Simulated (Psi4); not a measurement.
**CsBr (SMILES [Br][Cs]): a chain of runs**

Aim: a geometry optimisation (BP86/def2-TZVP), then vibrational wavenumbers, then a single-point energy (CCSD(T)/def2-TZVP) of CsBr. 

The results are computed with Psi4 1.11.

**The experiment to reproduce.**

Huber and Herzberg, Constants of Diatomic Molecules quotes, for the gas: bond length 3.07225 Å; harmonic wavenumber 149.66 cm⁻¹.

How close the calculation comes is told below.

### Step 1. The system as given

CsBr: 2 atoms, total charge 0, spin state singlet. As SMILES, `[Br][Cs]`. Geometry: the measured bond length. The run starts from this shape.

Bond lengths: Br1–Cs2 3.072 Å.

### Step 2. A structure relaxation at BP86/def2-TZVP (density fitting, core potential) (run 1)

job.dat

```
memory 1600 MB

molecule molecule1 {
  0 1
  Br
  Cs 1 3.072251
}

set basis def2-TZVP
set geom_maxiter 60

e_tot = opt('bp86')
```

Run with:

```bash
$ psi4 -n 1 job.dat job.out
```

job.out:

```text
[...]
    !!!  WARNING: ECP capability is in beta. Please check occupations closely.  !!!
[...]
  Running in c2v symmetry.
[...]
  Nuclear repulsion =   54.256901978728301
[...]
  Multiplicity = 1
[...]
  Nalpha       = 22
  Nbeta        = 22
[...]
    Number of basis functions: 77
[...]
   @DF-RKS iter   1: -2594.19031606193903   -1.37735e+00   3.98225e-02 DIIS/ADIIS
[...]
    !!!  WARNING: ECP capability is in beta. Please check occupations closely.  !!!
[...]
   @DF-RKS iter   5: -2594.71858872078610   -1.81899e-12   5.07532e-09 DIIS
[...]
    Orbital Energies [Eh]
    ---------------------
    Doubly Occupied:
       1A1  -481.026935     2A1   -61.718922     3A1   -55.630221
       1B2   -55.630102     1B1   -55.630102     4A1    -8.293253
       5A1    -6.163815     2B2    -6.163407     2B1    -6.163407
       6A1    -2.368499     3B1    -2.368355     3B2    -2.368355
       1A2    -2.368030     7A1    -2.367931     8A1    -0.997471
       9A1    -0.584478     4B2    -0.506124     4B1    -0.506124
      10A1    -0.494061    11A1    -0.177500     5B2    -0.171610
       5B1    -0.171610
[...]
  @DF-RKS Final Energy: -2594.71858872078610
   => Energetics <=
    Nuclear Repulsion Energy =             53.5001333296582189
    One-Electron Energy =               -3726.2409505556647673
    Two-Electron Energy =                1172.9093895060907471
    DFT Exchange-Correlation Energy =     -94.8871610008701083
    Empirical Dispersion Energy =           0.0000000000000000
    VV10 Nonlocal Energy =                  0.0000000000000000
    Total Energy =                      -2594.7185887207861015
[...]
 Multipole Moments:
 ------------------------------------------------------------------------------------
     Multipole            Electronic (a.u.)      Nuclear  (a.u.)        Total (a.u.)
 ------------------------------------------------------------------------------------
 L = 1.  Multiply by 2.5417464519 to convert [e a0] to [Debye]
 Dipole X            :          0.0000000            0.0000000            0.0000000
 Dipole Y            :          0.0000000            0.0000000            0.0000000
 Dipole Z            :        113.7477515         -109.5555312            4.1922203
 Magnitude           :                                                    4.1922203
[...]
  -Total Gradient:
     Atom            X                  Y                   Z
    ------   -----------------  -----------------  -----------------
       1        0.000000000000     0.000000000000     0.000294863008
       2        0.000000000000    -0.000000000000     0.000301601958
[...]
    Final optimized geometry and variables:
    Molecular point group: c2v
    Full point group: C_inf_v
    Geometry (in Angstrom), charge = 0, multiplicity = 1:
    BR
    CS            1    3.115709
    Psi4 run time: 0:00:13.43
[...]
```

Standard output:

```text
Optimizer: Optimization complete!
```

Wall time 15 s (1 thread of AMD EPYC 7R43 (Zen 3), shared host); peak memory 0.35 GiB.

Step by step:

| step | energy from the first frame kept (eV) | largest force (eV/Å) |
| --- | --- | --- |
| 0 | 0.0000 | 0.2011 |
| 1 | -0.0032 | 0.0592 |
| 2 | -0.0035 | 0.0181 |
| 3 | -0.0035 | 0.0155 |

After the run. Bond lengths: Br1–Cs2 3.116 Å.

### Step 3. The harmonic vibrations at BP86/def2-TZVP (density fitting, core potential) (run 2)

brcs.in

```
memory 1600 mb

molecule mol {
  0 1
  Br     0.000000     0.000000    -0.027267
  Cs     0.000000     0.000000     3.088442
  symmetry c1
}

set t 298.15
set rotational_symmetry_number 1

e, wfn = frequencies('bp86/def2-TZVP', return_wfn=True)
```

Run with:

```bash
$ psi4 brcs.in brcs.out -n 1
```

brcs.out (excerpt; [...] marks lines left out):

```text
[...]
    !!!  WARNING: ECP capability is in beta. Please check occupations closely.  !!!
[...]
  Running in c1 symmetry.
[...]
  Nuclear repulsion =   53.500125127555236
[...]
  Multiplicity = 1
[...]
  Nalpha       = 22
  Nbeta        = 22
[...]
    Number of basis functions: 77
[...]
   @DF-RKS iter   1: -2594.19011875429305   -1.38337e+00   2.23460e-02 ADIIS/DIIS
[...]
   @DF-RKS iter  12: -2594.71858877891236   -5.00222e-12   2.56793e-09 DIIS
[...]
  @DF-RKS Final Energy: -2594.71858877891236
   => Energetics <=
    Nuclear Repulsion Energy =             53.5065823903991884
    One-Electron Energy =               -3726.2534692118920248
    Two-Electron Energy =                1172.9154919817876817
    DFT Exchange-Correlation Energy =     -94.8871939392070090
    Empirical Dispersion Energy =           0.0000000000000000
    VV10 Nonlocal Energy =                  0.0000000000000000
    Total Energy =                      -2594.7185887789123626
[...]
 Multipole Moments:
 ------------------------------------------------------------------------------------
     Multipole            Electronic (a.u.)      Nuclear  (a.u.)        Total (a.u.)
 ------------------------------------------------------------------------------------
 L = 1.  Multiply by 2.5417464519 to convert [e a0] to [Debye]
 Dipole X            :          0.0000000            0.0000000            0.0000000
 Dipole Y            :         -0.0000000            0.0000000           -0.0000000
 Dipole Z            :        113.7336951         -109.5423267            4.1913685
 Magnitude           :                                                    4.1913685
[...]
  -Total Gradient:
     Atom            X                  Y                   Z
    ------   -----------------  -----------------  -----------------
       1       -0.000000000195     0.000000000009     0.000324598202
       2        0.000000000197    -0.000000000010     0.000274195053
[...]
  ==> Harmonic Vibrational Analysis <==
[...]
  Freq [cm^-1]                 147.2998
[...]
  IR activ [km/mol]            28.3613
[...]
  Total E_0, Enthalpy at 0 [K]                                                        -2594.71825315 [Eh]
[...]
  Total H, Enthalpy at  298.15 [K]                                                    -2594.71430047 [Eh]
[...]
  Total G, Gibbs energy at  298.15 [K]                                                -2594.74466458 [Eh]
[...]
```

On the terminal:

```text
Warning: used thermodynamics relations inappropriate for low-frequency modes: ['147.2998']
```

Wall time 33 s (1 thread of AMD EPYC 7R43 (Zen 3), shared host); peak memory 0.38 GiB.

### Step 4. The energy at CCSD(T)/def2-TZVP (core potential) (run 3)

input.in

```
memory 1600 MB

molecule m {
  0 1
  Br     0.00000000     0.00000000    -0.05152716
  Cs     0.00000000     0.00000000     5.83630953
  units au
}

set reference rhf
set scf_type pk
set num_frozen_docc 9

e_tot = energy('ccsd(t)/def2-TZVP')
print_variables()
```

Run with:

```bash
$ psi4 -i input.in -o input.out -n 1
```

input.out:

```text
[...]
    !!!  WARNING: ECP capability is in beta. Please check occupations closely.  !!!
[...]
  Running in c2v symmetry.
[...]
  Nuclear repulsion =   53.500125187745326
[...]
  Multiplicity = 1
[...]
  Nalpha       = 22
  Nbeta        = 22
[...]
    Number of basis functions: 77
[...]
   @RHF iter   1: -2592.06836522268804   -2.19252e+00   2.95995e-02 DIIS/ADIIS
[...]
   @RHF iter  10: -2592.36730338277448   -1.00044e-11   9.91578e-09 DIIS
[...]
    Orbital Energies [Eh]
    ---------------------
    Doubly Occupied:
       1A1  -489.879939     2A1   -65.023058     1B2   -58.377435
       1B1   -58.377435     3A1   -58.377381     4A1    -9.696395
       5A1    -7.304371     2B2    -7.304277     2B1    -7.304277
       6A1    -3.045059     7A1    -3.045056     1A2    -3.045056
       3B2    -3.045027     3B1    -3.045027     8A1    -1.314079
       9A1    -0.861564     4B1    -0.680983     4B2    -0.680983
      10A1    -0.672303    11A1    -0.311441     5B1    -0.306735
       5B2    -0.306735
[...]
  @RHF Final Energy: -2592.36730338277448
   => Energetics <=
    Nuclear Repulsion Energy =             53.5001251877453257
    One-Electron Energy =               -3727.7256289304714301
    Two-Electron Energy =                1081.8582003599517520
    Total Energy =                      -2592.3673033827744803
[...]
 Multipole Moments:
 ------------------------------------------------------------------------------------
     Multipole            Electronic (a.u.)      Nuclear  (a.u.)        Total (a.u.)
 ------------------------------------------------------------------------------------
 L = 1.  Multiply by 2.5417464519 to convert [e a0] to [Debye]
 Dipole X            :          0.0000000            0.0000000            0.0000000
 Dipole Y            :          0.0000000            0.0000000            0.0000000
 Dipole Z            :        114.1515629         -109.5555479            4.5960150
 Magnitude           :                                                    4.5960150
[...]
      * MP2 total energy                      = -2592.749711476797074
[...]
      * CCSD total energy                     = -2592.760416120122045
[...]
      * CCSD(T) total energy                  = -2592.770767725771293
[...]
```

Wall time 15 s (1 thread of AMD EPYC 7R43 (Zen 3), shared host); peak memory 0.28 GiB.

### Step 5. Summary of results

```
                                                                        quantity             value
                                  run 1, BP86/def2-TZVP: total energy at the end    -2594.71859 Eh
                                            run 1, BP86/def2-TZVP: dipole moment           10.66 D
                                              run 1, BP86/def2-TZVP: HOMO energy          -4.67 eV
                                              run 1, BP86/def2-TZVP: LUMO energy          -1.50 eV
                                            run 1, BP86/def2-TZVP: HOMO–LUMO gap           3.17 eV
                                              run 1, BP86/def2-TZVP: bond length           3.116 Å
                                      run 2, BP86/def2-TZVP: harmonic wavenumber          147 cm⁻¹
                                        run 2, BP86/def2-TZVP: zero-point energy        0.9 kJ/mol
run 2, BP86/def2-TZVP: ideal-gas entropy at 298.15 K (symmetry number 1 as used)  63.9 cal/(mol K)
                                          run 3, CCSD(T)/def2-TZVP: total energy    -2592.77077 Eh
                   run 3, CCSD(T)/def2-TZVP: HOMO energy (Hartree–Fock orbitals)          -8.35 eV
                   run 3, CCSD(T)/def2-TZVP: LUMO energy (Hartree–Fock orbitals)          -0.24 eV
                 run 3, CCSD(T)/def2-TZVP: HOMO–LUMO gap (Hartree–Fock orbitals)           8.11 eV
           run 3, CCSD(T)/def2-TZVP: correlation energy (9 core orbitals frozen)        -403.5 mEh
                                        run 3, CCSD(T)/def2-TZVP: (T) correction        -10.35 mEh
                                         run 3, CCSD(T)/def2-TZVP: T1 diagnostic             0.006
```

**Reading.** The optimisation (run 1, BP86/def2-TZVP) took 4 steps and changed the energy by -0.004 eV. The one mode (run 2, BP86/def2-TZVP) is real, so the shape is a minimum at this level. At BP86/def2-TZVP: Experiment gives 150 cm⁻¹ for the harmonic wavenumber (Huber and Herzberg, Constants of Diatomic Molecules), so the computed value is 2 cm⁻¹ (1.6 %) too low. The triples (run 3, CCSD(T)/def2-TZVP) make up 2.6 % of the correlation energy.
